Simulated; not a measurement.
**Ionising polonium step by step, Po⁶³⁺ to Po⁸³⁺**

How much does each further electron of polonium cost? Each ion is computed in its NIST ground configuration. Each value is a difference of total energies (Δ-SCF).

The numbers are computed with a radial shooting solver on a logarithmic mesh, Libxc functionals (scalar-relativistic Kohn-Sham, r2SCAN, spin-polarised, spherical densities, finite nucleus; open shells are filled with parallel spins first), except any that are marked as measured or tabulated.

## 1. The system

```
element             : polonium (Z = 84)
charges             : 63 to 83
first configuration : [Ar] 3d3
last configuration  : 1s1
```

The outer shells:

Po⁶³⁺
```
[Ar] core
3d [↑ ][↑ ][↑ ][  ][  ]
```

Po⁸³⁺
```
1s [↑ ]
```

In the logs a row gives level, spin channel, occupation and eigenvalue; Etot, Ekin, Encl (electron-nucleus), Eh (Hartree) and Exc are energies, all in hartree; err is the last residual, it the number of iterations.

## 2. Po⁶³⁺, [Ar] 3d3

The run's settings:

```text
Z 84
configuration [Ar] 3d3 4s0 4p0
relativity scalar-relativistic
functional r2scan,r2scan
spin polarised
nucleus finite rms 5.5628 fm
c 137.035999084
```

Log:

```text
1s      1   1.0000       -3602.67751033
2s      1   1.0000        -789.26005443
2p      1   3.0000        -698.77162214
3s      1   1.0000        -301.65372189
3p      1   3.0000        -275.28978292
3d      1   3.0000        -253.01591327
4s      1   0.0000        -154.94116011
4p      1   0.0000        -144.52790671
1s      2   1.0000       -3602.67558320
2s      2   1.0000        -788.33433146
2p      2   3.0000        -698.01795601
3s      2   1.0000        -300.63644735
3p      2   3.0000        -274.25622539
3d      2   0.0000        -251.65184320
4s      2   0.0000        -154.29181637
4p      2   0.0000        -143.85506619
Etot -18026.076926843205
Ekin 21001.13657427205
Encl -40929.36290580322
Eh 2131.805915737807
Exc -229.6565110498468
err 5.451673931867065e-06
it 10
```

3d up is the highest filled level (-6884.9 eV).

From the orbitals of this run (lengths in bohr):

```csv
level,occupation,energy (eV),<r>,outermost maximum (interpolated),90 % within,nodes
3p up,3,-7491.0,0.1605,0.150,0.238,1
3p down,3,-7462.9,0.1608,0.151,0.239,1
3d up,3,-6884.9,0.1431,0.121,0.218,0
3d down,0,-6847.8,0.1435,0.121,0.219,0
4s up,0,-4216.2,0.3062,0.307,0.432,3
4s down,0,-4198.5,0.3066,0.307,0.433,3
4p up,0,-3932.8,0.3129,0.315,0.446,2
4p down,0,-3914.5,0.3134,0.315,0.447,2
```

The radial density on a logarithmic grid:

```csv
r (bohr),4πr²ρ (e/bohr)
0.000597,6.545
0.000849,10.97
0.00121,18.04
0.00172,28.88
0.00244,44.53
0.00347,65.18
0.00490,88.14
0.00696,108.7
0.00990,117.9
0.0141,111.8
0.0200,103.5
0.0285,117.6
0.0405,147.1
0.0575,135.6
0.0818,85.65
0.116,81.45
0.164,78.61
0.233,27.09
0.332,2.109
0.472,0.02228
```

## 3. Po⁶⁴⁺, [Ar] 3d2

Settings, as their differences from step 2:

```diff
@@ -1,3 +1,3 @@
 Z 84
-configuration [Ar] 3d3 4s0 4p0
+configuration [Ar] 3d2
 relativity scalar-relativistic
```

Log:

```text
1s      1   1.0000       -3610.41941041
2s      1   1.0000        -796.55402849
2p      1   3.0000        -706.16484739
3s      1   1.0000        -307.09012475
3p      1   3.0000        -280.71749892
3d      1   2.0000        -258.77099880
1s      2   1.0000       -3610.41794230
2s      2   1.0000        -795.91261543
2p      2   3.0000        -705.64163484
3s      2   1.0000        -306.37501365
3p      2   3.0000        -279.99141089
3d      2   0.0000        -257.81168526
Etot -17770.315568794616
Ekin 20741.880692506413
Encl -40284.24483414095
Eh 1994.338706354474
Exc -222.2901335145532
err 5.93781922596238e-06
it 10
```

Removing an electron from Po⁶³⁺ costs 6959.6 eV. 3d up is the highest filled level (-7041.5 eV).

## 4. Po⁶⁵⁺, [Ar] 3d1

Settings, as their differences from step 3:

```diff
@@ -1,3 +1,3 @@
 Z 84
-configuration [Ar] 3d2
+configuration [Ar] 3d1
 relativity scalar-relativistic
```

Log:

```text
1s      1   1.0000       -3618.24672480
2s      1   1.0000        -803.90344997
2p      1   3.0000        -713.61834926
3s      1   1.0000        -312.53593693
3p      1   3.0000        -286.15745799
3d      1   1.0000        -264.53836096
1s      2   1.0000       -3618.24590463
2s      2   1.0000        -803.56721527
2p      2   3.0000        -713.34371326
3s      2   1.0000        -312.15644359
3p      2   3.0000        -285.77270095
3d      2   0.0000        -264.02879219
Etot -17508.793224490364
Ekin 20476.683082715885
Encl -39632.00054327164
Eh 1861.793950460006
Exc -215.26971439461374
err 6.177206937357067e-06
it 10
```

Removing an electron from Po⁶⁴⁺ costs 7116.4 eV. Highest occupied level: 3d up at -7198.5 eV.

## 5. Po⁶⁶⁺, [Ar]

Settings, as their differences from step 4:

```diff
@@ -1,3 +1,3 @@
 Z 84
-configuration [Ar] 3d1
+configuration [Ar] 4s0 3d0
 relativity scalar-relativistic
```

Log:

```text
1s      1   1.0000       -3626.15885887
2s      1   1.0000        -811.29776335
2p      1   3.0000        -721.12371816
3s      1   1.0000        -317.98022939
3p      1   3.0000        -291.59968393
4s      1   0.0000        -165.22295090
3d      1   0.0000        -270.30295379
1s      2   1.0000       -3626.15885887
2s      2   1.0000        -811.29776335
2p      2   3.0000        -721.12371816
3s      2   1.0000        -317.98022939
3p      2   3.0000        -291.59968393
4s      2   0.0000        -165.22295090
3d      2   0.0000        -270.30295379
Etot -17241.504043463017
Ekin 20205.536176639132
Encl -38972.682659949714
Eh 1734.2931157423045
Exc -208.65067589473864
err 6.637162508958674e-06
it 10
```

Removing an electron from Po⁶⁵⁺ costs 7273.3 eV. Highest occupied level: 3p at -7934.8 eV.

## 6. Po⁶⁷⁺, [Ne] 3s2 3p5

Settings, as their differences from step 5:

```diff
@@ -1,3 +1,3 @@
 Z 84
-configuration [Ar] 4s0 3d0
+configuration [Ne] 3s2 3p5
 relativity scalar-relativistic
```

Log:

```text
1s      1   1.0000       -3634.55886332
2s      1   1.0000        -818.45708607
2p      1   3.0000        -728.42756087
3s      1   1.0000        -323.57740311
3p      1   3.0000        -297.21070594
1s      2   1.0000       -3634.31196611
2s      2   1.0000        -818.38042411
2p      2   3.0000        -728.24845561
3s      2   1.0000        -323.02369598
3p      2   2.0000        -296.65285826
Etot -16947.554605187805
Ekin 19895.768277029223
Encl -38259.039437252104
Eh 1617.584971420736
Exc -201.86841638566068
err 5.8749962147736635e-06
it 10
```

Removing an electron from Po⁶⁶⁺ costs 7998.8 eV. 3p down is the highest filled level (-8072.3 eV).

## 7. Po⁶⁸⁺, [Ne] 3s2 3p4

Settings, as their differences from step 6:

```diff
@@ -1,3 +1,3 @@
 Z 84
-configuration [Ne] 3s2 3p5
+configuration [Ne] 3s2 3p4 4s0 3d0
 relativity scalar-relativistic
```

Log:

```text
1s      1   1.0000       -3643.02933233
2s      1   1.0000        -825.66657076
2p      1   3.0000        -735.78407194
3s      1   1.0000        -329.20680028
3p      1   3.0000        -302.85621617
4s      1   0.0000        -172.50640363
3d      1   0.0000        -282.06116951
1s      2   1.0000       -3642.52511416
2s      2   1.0000        -825.47982980
2p      2   3.0000        -735.39297680
3s      2   1.0000        -327.99860471
3p      2   1.0000        -301.64196996
4s      2   0.0000        -171.83732349
3d      2   0.0000        -281.07756275
Etot -16648.571268701064
Ekin 19580.635644014088
Encl -37539.27362242581
Eh 1505.7045172703583
Exc -195.6378075596969
err 5.9397575623511946e-06
it 10
```

Ionisation energy of Po⁶⁷⁺: 8135.8 eV. 3p down is the highest filled level (-8208.1 eV).

## 8. Po⁶⁹⁺, [Ne] 3s2 3p3

Settings, as their differences from step 7:

```diff
@@ -1,3 +1,3 @@
 Z 84
-configuration [Ne] 3s2 3p4 4s0 3d0
+configuration [Ne] 3s2 3p3
 relativity scalar-relativistic
```

Log:

```text
1s      1   1.0000       -3651.56869608
2s      1   1.0000        -832.92518990
2p      1   3.0000        -743.19218753
3s      1   1.0000        -334.86824436
3p      1   3.0000        -308.53581666
1s      2   1.0000       -3650.79645535
2s      2   1.0000        -832.61525177
2p      2   3.0000        -742.57058796
3s      2   1.0000        -332.73752124
3p      2   0.0000        -306.43099706
Etot -16344.675611226277
Ekin 19260.27152179244
Encl -36813.559360226594
Eh 1398.73117616704
Exc -190.1189489591643
err 5.969937343696937e-06
it 10
```

Ionisation energy of Po⁶⁸⁺: 8269.4 eV. 3p up is the highest filled level (-8395.7 eV).

## 9. Po⁷⁰⁺, [Ne] 3s2 3p2

Settings, as their differences from step 8:

```diff
@@ -1,3 +1,3 @@
 Z 84
-configuration [Ne] 3s2 3p3
+configuration [Ne] 3s2 3p2
 relativity scalar-relativistic
```

Log:

```text
1s      1   1.0000       -3659.95150580
2s      1   1.0000        -840.17206656
2p      1   3.0000        -750.48747445
3s      1   1.0000        -340.00644432
3p      1   2.0000        -313.69100524
1s      2   1.0000       -3659.42577137
2s      2   1.0000        -839.93785614
2p      2   3.0000        -750.04407026
3s      2   1.0000        -338.42924958
3p      2   0.0000        -312.14381404
Etot -16033.711546703056
Ekin 18932.29617089573
Encl -36079.34076170526
Eh 1296.4876813703968
Exc -183.15463726392386
err 7.066087719872998e-06
it 9
```

Ionisation energy of Po⁶⁹⁺: 8461.8 eV. The top filled level is 3p up, -8536.0 eV.

## 10. Po⁷¹⁺, [Ne] 3s2 3p1

Settings, as their differences from step 9:

```diff
@@ -1,3 +1,3 @@
 Z 84
-configuration [Ne] 3s2 3p2
+configuration [Ne] 3s2 3p1 4s0 3d0
 relativity scalar-relativistic
```

Log:

```text
1s      1   1.0000       -3668.39405390
2s      1   1.0000        -847.43416555
2p      1   3.0000        -757.80123726
3s      1   1.0000        -345.07513233
3p      1   1.0000        -318.78125924
4s      1   0.0000        -182.95415544
3d      1   0.0000        -299.00776959
1s      2   1.0000       -3668.12563940
2s      2   1.0000        -847.31020361
2p      2   3.0000        -757.56992725
3s      2   1.0000        -344.15181203
3p      2   0.0000        -317.88996326
4s      2   0.0000        -182.04225508
3d      2   0.0000        -298.31583785
Etot -15717.61051304384
Ekin 18598.834721452484
Encl -35338.97993806626
Eh 1199.2883583465727
Exc -176.75365477663757
err 5.575617782030131e-06
it 9
```

E(Po⁷¹⁺) − E(Po⁷⁰⁺) = 8601.5 eV. 3p up is the highest filled level (-8674.5 eV).

## 11. Po⁷²⁺, [Ne] 3s2

The run's settings:

```text
Z 84
configuration [Ne] 3s2 3p0 4s0
relativity scalar-relativistic
functional r2scan,r2scan
spin polarised
nucleus finite rms 5.5628 fm
c 137.035999084
```

Log:

```text
1s      1   1.0000       -3676.89446281
2s      1   1.0000        -854.73137699
2p      1   3.0000        -765.14716397
3s      1   1.0000        -349.90402601
3p      1   0.0000        -323.66769273
4s      1   0.0000        -185.81836410
1s      2   1.0000       -3676.89446281
2s      2   1.0000        -854.73137699
2p      2   3.0000        -765.14716397
3s      2   1.0000        -349.90402601
3p      2   0.0000        -323.66769273
4s      2   0.0000        -185.81836410
Etot -15396.495552111233
Ekin 18260.020895902948
Encl -34592.651026866384
Eh 1107.2122184343862
Exc -171.07763958218237
err 4.540247447935642e-06
it 9
```

E(Po⁷²⁺) − E(Po⁷¹⁺) = 8738.0 eV. Highest occupied level: 3s at -9521.4 eV.

## 12. Po⁷³⁺, [Ne] 3s1

Settings, as their differences from step 11:

```diff
@@ -1,3 +1,3 @@
 Z 84
-configuration [Ne] 3s2 3p0 4s0
+configuration [Ne] 3s1
 relativity scalar-relativistic
```

Log:

```text
1s      1   1.0000       -3685.52916857
2s      1   1.0000        -862.09405618
2p      1   3.0000        -772.60105645
3s      1   1.0000        -355.65970514
1s      2   1.0000       -3685.32954561
2s      2   1.0000        -861.90816587
2p      2   3.0000        -772.39434820
3s      2   0.0000        -352.79186436
Etot -15044.751813054112
Ekin 17860.386355470924
Encl -33760.80002297884
Eh 1021.9906698109539
Exc -166.32881535715234
err 4.5599226846027544e-06
it 9
```

Removing an electron from Po⁷²⁺ costs 9571.4 eV. 3s up is the highest filled level (-9678.0 eV).

## 13. Po⁷⁴⁺, [Ne]

Settings, as their differences from step 12:

```diff
@@ -1,3 +1,3 @@
 Z 84
-configuration [Ne] 3s1
+configuration [Ne]
 relativity scalar-relativistic
```

Log:

```text
1s      1   1.0000       -3694.02696857
2s      1   1.0000        -869.31303878
2p      1   3.0000        -779.89235805
1s      2   1.0000       -3694.02696857
2s      2   1.0000        -869.31303878
2p      2   3.0000        -779.89235805
Etot -14687.229635284499
Ekin 17454.098216598984
Encl -32921.78096326981
Eh 942.0122578821315
Exc -161.55914649580419
err 2.116844775459105e-06
it 8
```

Ionisation energy of Po⁷³⁺: 9728.7 eV. 2p is the highest filled level (-21222 eV).

## 14. Po⁷⁵⁺, [He] 2s2 2p5

Settings, as their differences from step 13:

```diff
@@ -1,3 +1,3 @@
 Z 84
-configuration [Ne]
+configuration [He] 2s2 2p5
 relativity scalar-relativistic
```

Log:

```text
1s      1   1.0000       -3714.67210784
2s      1   1.0000        -883.83444574
2p      1   3.0000        -795.25381522
1s      2   1.0000       -3713.71721060
2s      2   1.0000        -882.55950806
2p      2   2.0000        -793.67818867
Etot -13900.80297601954
Ekin 16611.937044231905
Encl -31153.934838916233
Eh 787.7895647566445
Exc -146.59474609185688
err 1.570184084267941e-06
it 8
```

Ionisation energy of Po⁷⁴⁺: 21400 eV. The top filled level is 2p down, -21597 eV.

## 15. Po⁷⁶⁺, [He] 2s2 2p4

Settings, as their differences from step 14:

```diff
@@ -1,3 +1,3 @@
 Z 84
-configuration [He] 2s2 2p5
+configuration [He] 2s2 2p4
 relativity scalar-relativistic
```

Log:

```text
1s      1   1.0000       -3735.49848954
2s      1   1.0000        -898.45533580
2p      1   3.0000        -810.73658242
1s      2   1.0000       -3733.47630418
2s      2   1.0000        -895.56656923
2p      2   1.0000        -807.20188504
Etot -13100.686284330955
Ekin 15754.529510207181
Encl -29369.773629285482
Eh 647.7884002910482
Exc -133.23056554370234
err 1.2781465187117896e-06
it 8
```

E(Po⁷⁶⁺) − E(Po⁷⁵⁺) = 21772 eV. The top filled level is 2p down, -21965 eV.

## 16. Po⁷⁷⁺, [He] 2s2 2p3

Settings, as their differences from step 15:

```diff
@@ -1,3 +1,3 @@
 Z 84
-configuration [He] 2s2 2p4
+configuration [He] 2s2 2p3
 relativity scalar-relativistic
```

Log:

```text
1s      1   1.0000       -3756.49987339
2s      1   1.0000        -913.17335137
2p      1   3.0000        -826.33755502
1s      2   1.0000       -3753.17256134
2s      2   1.0000        -907.98406545
2p      2   0.0000        -820.14736819
Etot -12287.275956060384
Ekin 14882.31765717299
Encl -27569.852337024942
Eh 522.2659980948117
Exc -122.0072743032436
err 1.370864747326326e-06
it 8
```

Ionisation energy of Po⁷⁶⁺: 22134 eV. Highest occupied level: 2p up at -22486 eV.

## 17. Po⁷⁸⁺, [He] 2s2 2p2

Settings, as their differences from step 16:

```diff
@@ -1,3 +1,3 @@
 Z 84
-configuration [He] 2s2 2p3
+configuration [He] 2s2 2p2
 relativity scalar-relativistic
```

Log:

```text
1s      1   1.0000       -3776.77348395
2s      1   1.0000        -926.72950317
2p      1   2.0000        -840.48873934
1s      2   1.0000       -3774.39504089
2s      2   1.0000        -922.81238116
2p      2   0.0000        -835.86568238
Etot -11454.135574245123
Ekin 13988.032286865744
Encl -25746.743712069045
Eh 411.14019769421384
Exc -106.56434673603607
err 1.2921617577657415e-06
it 8
```

E(Po⁷⁸⁺) − E(Po⁷⁷⁺) = 22671 eV. 2p up is the highest filled level (-22871 eV).

## 18. Po⁷⁹⁺, [He] 2s2 2p1

Settings, as their differences from step 17:

```diff
@@ -1,3 +1,3 @@
 Z 84
-configuration [He] 2s2 2p2
+configuration [He] 2s2 2p1
 relativity scalar-relativistic
```

Log:

```text
1s      1   1.0000       -3797.10990149
2s      1   1.0000        -940.04282952
2p      1   1.0000        -854.36976054
1s      2   1.0000       -3795.79845337
2s      2   1.0000        -937.73861121
2p      2   0.0000        -851.70392556
Etot -10606.940130182376
Ekin 13078.028734521278
Encl -23907.205251683597
Eh 314.9936156503154
Exc -92.75722867037274
err 1.2392975947379896e-06
it 8
```

Ionisation energy of Po⁷⁸⁺: 23053 eV. 2p up is the highest filled level (-23249 eV).

## 19. Po⁸⁰⁺, [He] 2s2

Settings, as their differences from step 18:

```diff
@@ -1,3 +1,3 @@
 Z 84
-configuration [He] 2s2 2p1
+configuration [He] 2s2
 relativity scalar-relativistic
```

Log:

```text
1s      1   1.0000       -3817.37773392
2s      1   1.0000        -952.75852952
1s      2   1.0000       -3817.37773392
2s      2   1.0000        -952.75852952
Etot -9746.096468678583
Ekin 12152.756626933071
Encl -22051.79327480932
Eh 234.07627319308602
Exc -81.13609399542122
err 1.365349425363749e-06
it 8
```

Ionisation energy of Po⁷⁹⁺: 23425 eV. The top filled level is 2s, -25926 eV.

## 20. Po⁸¹⁺, [He] 2s1

Settings, as their differences from step 19:

```diff
@@ -1,3 +1,3 @@
 Z 84
-configuration [He] 2s2
+configuration [He] 2s1
 relativity scalar-relativistic
```

Log:

```text
1s      1   1.0000       -3837.76303491
2s      1   1.0000        -967.21371018
1s      2   1.0000       -3836.65491066
2s      2   0.0000        -954.06064038
Etot -8788.719728984468
Ekin 11012.18127380515
Encl -19900.900827748905
Eh 171.78936903331518
Exc -71.78954407402779
err 1.0657110015469228e-06
it 8
```

Ionisation energy of Po⁸⁰⁺: 26052 eV. The top filled level is 2s up, -26319 eV.

## 21. Po⁸²⁺, [He]

Settings, as their differences from step 20:

```diff
@@ -1,3 +1,3 @@
 Z 84
-configuration [He] 2s1
+configuration [He] 2s0 2p0
 relativity scalar-relativistic
```

Log:

```text
1s      1   1.0000       -3857.16724216
2s      1   0.0000        -968.54550360
2p      1   0.0000        -886.96597533
1s      2   1.0000       -3857.16724216
2s      2   0.0000        -968.54550360
2p      2   0.0000        -886.96597533
Etot -7816.765517281613
Ekin 9853.67684577778
Encl -17731.59578652706
Eh 123.55146694131663
Exc -62.398043473648215
err 8.789809299651405e-08
it 7
```

Ionisation energy of Po⁸¹⁺: 26448 eV. The top filled level is 1s, -104959 eV.

## 22. Po⁸³⁺, 1s1

Settings, as their differences from step 21:

```diff
@@ -1,3 +1,3 @@
 Z 84
-configuration [He] 2s0 2p0
+configuration 1s1
 relativity scalar-relativistic
```

Log:

```text
1s      1   1.0000       -3918.89127333
Etot -3939.335107414189
Ekin 4973.07280225928
Encl -8912.12011356583
Eh 31.060019472715567
Exc -31.347815580354926
err 2.3867737621074924e-06
it 7
```

Removing an electron from Po⁸²⁺ costs 105510 eV. The top filled level is 1s up, -106638 eV.

## 23. Summary of results

```csv
species,configuration,Δ-SCF (eV),−ε(HOMO) (eV),NIST (eV),error (%)
Po⁶³⁺,[Ar] 3d3,6959.6,6884.9,7015 (theory),-0.8
Po⁶⁴⁺,[Ar] 3d2,7116.4,7041.5,7191 (theory),-1.0
Po⁶⁵⁺,[Ar] 3d1,7273.3,7198.5,7350 (theory),-1.0
Po⁶⁶⁺,[Ar],7998.8,7934.8,7810 (theory),+2.4
Po⁶⁷⁺,[Ne] 3s2 3p5,8135.8,8072.3,7950 (theory),+2.3
Po⁶⁸⁺,[Ne] 3s2 3p4,8269.4,8208.1,8100 (theory),+2.1
Po⁶⁹⁺,[Ne] 3s2 3p3,8461.8,8395.7,8240 (theory),+2.7
Po⁷⁰⁺,[Ne] 3s2 3p2,8601.5,8536.0,9050 (theory),-5.0
Po⁷¹⁺,[Ne] 3s2 3p1,8738.0,8674.5,9220 (theory),-5.2
Po⁷²⁺,[Ne] 3s2,9571.4,9521.4,9550 (theory),+0.2
Po⁷³⁺,[Ne] 3s1,9728.7,9678.0,9710 (theory),+0.2
Po⁷⁴⁺,[Ne],21400,21222,20670 (theory),+3.5
Po⁷⁵⁺,[He] 2s2 2p5,21772,21597,21050 (theory),+3.4
Po⁷⁶⁺,[He] 2s2 2p4,22134,21965,21470 (theory),+3.1
Po⁷⁷⁺,[He] 2s2 2p3,22671,22486,21860 (theory),+3.7
Po⁷⁸⁺,[He] 2s2 2p2,23053,22871,24860 (theory),-7.3
Po⁷⁹⁺,[He] 2s2 2p1,23425,23249,25360 (theory),-7.6
Po⁸⁰⁺,[He] 2s2,26052,25926,25990 (theory),+0.2
Po⁸¹⁺,[He] 2s1,26448,26319,26390.4 (theory),+0.2
Po⁸²⁺,[He],105510,104959,105064.3 (theory),+0.4
Po⁸³⁺,1s1,107195,106638,106983.4 (theory),+0.2
```

What this shows: Reference values: NIST Atomic Spectra Database (exp. measured, semi-emp. semi-empirical, theory a theoretical value adopted there). Per unit of the charge left behind, the cost jumps most at Po⁸²⁺ ([He]): from 26448 to 105510 eV. There the highest level belongs to another shell. Minus the highest eigenvalue gives 99 to 100 % of the Δ-SCF value along the ladder. Open shells are spherical and high-spin; term and fine-structure splittings are not resolved. Spin-orbit splitting is averaged out at the scalar-relativistic level.

Time and hardware: 21 timed runs behind this needed 0.02 to 0.13 s of wall time each (median 0.08 s), on one thread (processor not recorded).
